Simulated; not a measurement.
# CH₆BGe radical: a few dozen steps of dynamics

What does CH₆BGe radical do in its first 10 fs at constant energy, with the temperature set to 1500 K?

Computed with an electronic-structure code, Gaussian basis. Level: PBE/6-31G* with D3(BJ) dispersion.

## 1. The relaxed structure

An earlier PBE0-D4 in a triple-zeta def2 set relaxation fixed the geometry.

9 atoms, charge 0, spin multiplicity 2.

Atoms are counted from 1 here; the program's logs count them from 0.

Bond lengths: C1–B2 1.533 Å, C1–H4 1.093 Å, C1–H5 1.104 Å, C1–H6 1.096 Å, B2–Ge3 2.042 Å, Ge3–H7 1.540 Å, Ge3–H8 1.540 Å, Ge3–H9 1.549 Å. Angles: B2–C1–H4 115.4°, B2–C1–H5 103.7°, B2–C1–H6 114.6°, H4–C1–H5 106.5°, H4–C1–H6 109.8°, H5–C1–H6 105.9°, C1–B2–Ge3 136.6°, B2–Ge3–H7 109.1°, B2–Ge3–H8 108.7°, B2–Ge3–H9 116.4°, H7–Ge3–H8 107.4°, H7–Ge3–H9 107.6°, H8–Ge3–H9 107.4°.

## 2. Dynamics

Contents of in.yaml:

```yaml
crystal:
  periodic: [false, false, false]
  atoms:
    - {symbol: C, position_ang: [-0.798846, 1.107249, -0.998440]}
    - {symbol: B, position_ang: [-0.086784, -0.219613, -0.710980]}
    - {symbol: Ge, position_ang: [0.751333, -1.131077, 0.912287]}
    - {symbol: H, position_ang: [-1.378407, 1.136965, -1.924221]}
    - {symbol: H, position_ang: [0.028914, 1.827010, -1.123002]}
    - {symbol: H, position_ang: [-1.405457, 1.488288, -0.168766]}
    - {symbol: H, position_ang: [2.250161, -1.358140, 0.642992]}
    - {symbol: H, position_ang: [0.100318, -2.515063, 1.091038]}
    - {symbol: H, position_ang: [0.627268, -0.382019, 2.261892]}
basis:
  gaussian: {orbitals: "6-31G*"}
magnetization: {spin_polarized: true, initial_magnetization: 1}
hamiltonian: {xc: {name: PBE}, dispersion: d3bj}
md: {timestep: 0.5 fs, n_steps: 20, ensemble: nve, temperature: 1500, initial_velocities: maxwell_boltzmann, seed: 768}
```

The run is started by

```sh
> dft run in.yaml --threads 4 --pin off --events-out ev --progress --plain --max-ram 10444MiB
```

The log of the run, cut to the lines that bear on the results:

```text
Functional definition: PBE
  name "PBE"
  cite "Perdew, Burke & Ernzerhof, Phys. Rev. Lett. 77, 3865 (1996) doi:10.1103/PhysRevLett.77.3865"
  parent pbe
[...]
939 factors; their error is unknown
[...]
mean field -58307.52335077 eV, -2142.7619608819 hartree, gradient 2.8e-5 eV, S^2 0.752558; 3 other end points of the search recorded, 0 dependent functions left out
[...]
reference -58307.52338807 eV, -2142.7619622527 hartree; 25, 24 occupied and 52, 53 virtual orbitals, 939 factors
md step     0: t =     0.00 fs  T =  1500.0 K  F+E_penalty+E_count = -58307.67129293 eV  E_kin = 1.357230 eV  conserved = -58306.31406294 eV  (47 SCF iters)
[...]
md step     5: t =     2.50 fs  T =  1245.9 K  F+E_penalty+E_count = -58307.44090569 eV  E_kin = 1.127314 eV  conserved = -58306.31359202 eV  (34 SCF iters, 3 dispersion substeps)
[...]
md step    10: t =     5.00 fs  T =   692.0 K  F+E_penalty+E_count = -58306.93767674 eV  E_kin = 0.626107 eV  conserved = -58306.31156991 eV  (35 SCF iters, 3 dispersion substeps)
[...]
md step    15: t =     7.50 fs  T =   563.8 K  F+E_penalty+E_count = -58306.82237987 eV  E_kin = 0.510107 eV  conserved = -58306.31227310 eV  (37 SCF iters, 3 dispersion substeps)
[...]
md step    19: t =     9.50 fs  T =   638.3 K  F+E_penalty+E_count = -58306.89114284 eV  E_kin = 0.577534 eV  conserved = -58306.31360836 eV  (36 SCF iters, 3 dispersion substeps)
[...]
md step    20: t =    10.00 fs  T =   633.4 K  F+E_penalty+E_count = -58306.88653375 eV  E_kin = 0.573148 eV  conserved = -58306.31338594 eV  (63 SCF iters, 3 dispersion substeps)
Total energy: -58306.88657133 eV, -2142.7385596693 hartree
Atom 0 at    -0.738534     1.191792    -1.036890 Å, force     0.376486    -2.274650     2.120627 eV/Å
Atom 1 at    -0.070670    -0.260044    -0.634460 Å, force    -0.612881     2.096164    -1.422700 eV/Å
Atom 2 at     0.738664    -1.137325     0.903164 Å, force     0.892335    -0.476041     1.586414 eV/Å
Atom 3 at    -1.461973     0.754050    -1.679973 Å, force    -0.967003     0.411624    -1.917286 eV/Å
Atom 4 at    -0.331886     2.178844    -1.290884 Å, force     0.333227    -0.347044    -0.295502 eV/Å
Atom 5 at    -1.378933     1.333465    -0.138639 Å, force     0.203349     0.357646     0.375700 eV/Å
Atom 6 at     2.263070    -1.273888     0.646174 Å, force     0.228224     0.214584    -0.211892 eV/Å
Atom 7 at     0.493920    -2.628731     1.304983 Å, force    -0.413343     0.173878    -0.205145 eV/Å
Atom 8 at     0.659978    -0.290322     2.233139 Å, force    -0.040394    -0.156162    -0.030216 eV/Å
Dipole moment:    -0.181126     0.236776    -0.100713 e Å
```

Wall time 8 s (4 threads of AMD EPYC 9R45, shared host).

## 3. Frames and traces

Step by step, with energies from the first frame:

| time (fs) | T (K) | potential (meV) | conserved (meV) | Ge3–H7 (Å) |
| --- | --- | --- | --- | --- |
| 0.0 | 1500 | 0.0 | 0.00 | 1.540 |
| 0.5 | 1499 | 0.6 | -0.01 | 1.561 |
| 1.0 | 1472 | 24.9 | -0.01 | 1.583 |
| 1.5 | 1420 | 72.5 | 0.04 | 1.604 |
| 2.0 | 1343 | 142.0 | 0.19 | 1.623 |
| 2.5 | 1246 | 230.4 | 0.47 | 1.640 |
| 3.0 | 1134 | 332.5 | 0.87 | 1.654 |
| 3.5 | 1014 | 441.4 | 1.34 | 1.666 |
| 4.0 | 895 | 549.5 | 1.80 | 1.675 |
| 4.5 | 785 | 649.0 | 2.20 | 1.680 |
| 5.0 | 692 | 733.6 | 2.49 | 1.682 |
| 5.5 | 620 | 798.5 | 2.65 | 1.681 |
| 6.0 | 573 | 841.2 | 2.65 | 1.677 |
| 6.5 | 550 | 861.8 | 2.50 | 1.669 |
| 7.0 | 549 | 862.8 | 2.20 | 1.658 |
| 7.5 | 564 | 848.9 | 1.79 | 1.645 |
| 8.0 | 588 | 826.7 | 1.31 | 1.629 |
| 8.5 | 613 | 803.6 | 0.84 | 1.611 |
| 9.0 | 631 | 786.6 | 0.52 | 1.592 |
| 9.5 | 638 | 780.1 | 0.46 | 1.572 |
| 10.0 | 633 | 784.8 | 0.68 | 1.552 |

Positions (Å) and forces (eV/Å) at 10.0 fs:

```xyz
9

C    -0.739    1.192   -1.037    0.376   -2.275    2.121
B    -0.071   -0.260   -0.634   -0.613    2.096   -1.423
Ge    0.739   -1.137    0.903    0.892   -0.476    1.586
H    -1.462    0.754   -1.680   -0.967    0.412   -1.917
H    -0.332    2.179   -1.291    0.333   -0.347   -0.296
H    -1.379    1.333   -0.139    0.203    0.358    0.376
H     2.263   -1.274    0.646    0.228    0.215   -0.212
H     0.494   -2.629    1.305   -0.413    0.174   -0.205
H     0.660   -0.290    2.233   -0.040   -0.156   -0.030
```

## 4. Results

```
                              quantity                          value
                                length             20 steps of 0.5 fs
     temperature, first and last frame                    1500, 633 K
              temperature, second half  mean 605 K, from 549 to 692 K
                swing of the potential                        863 meV
largest change of the conserved energy                       2.65 meV
                       range of Ge3–H7               1.540 to 1.682 Å
```

What this shows: From 1500 K at the start the temperature swings between 549 and 1500 K: with 9 atoms it has no steady value yet; starting near a minimum, about half of the kinetic energy flows into the potential. The conserved energy moves by 2.65 meV, 0.3 % of the potential's swing, so the step is short enough for this stretch. Ge3–H7 swings most, by 0.14 Å; no bond breaks. A run of 10 fs gives no averages.
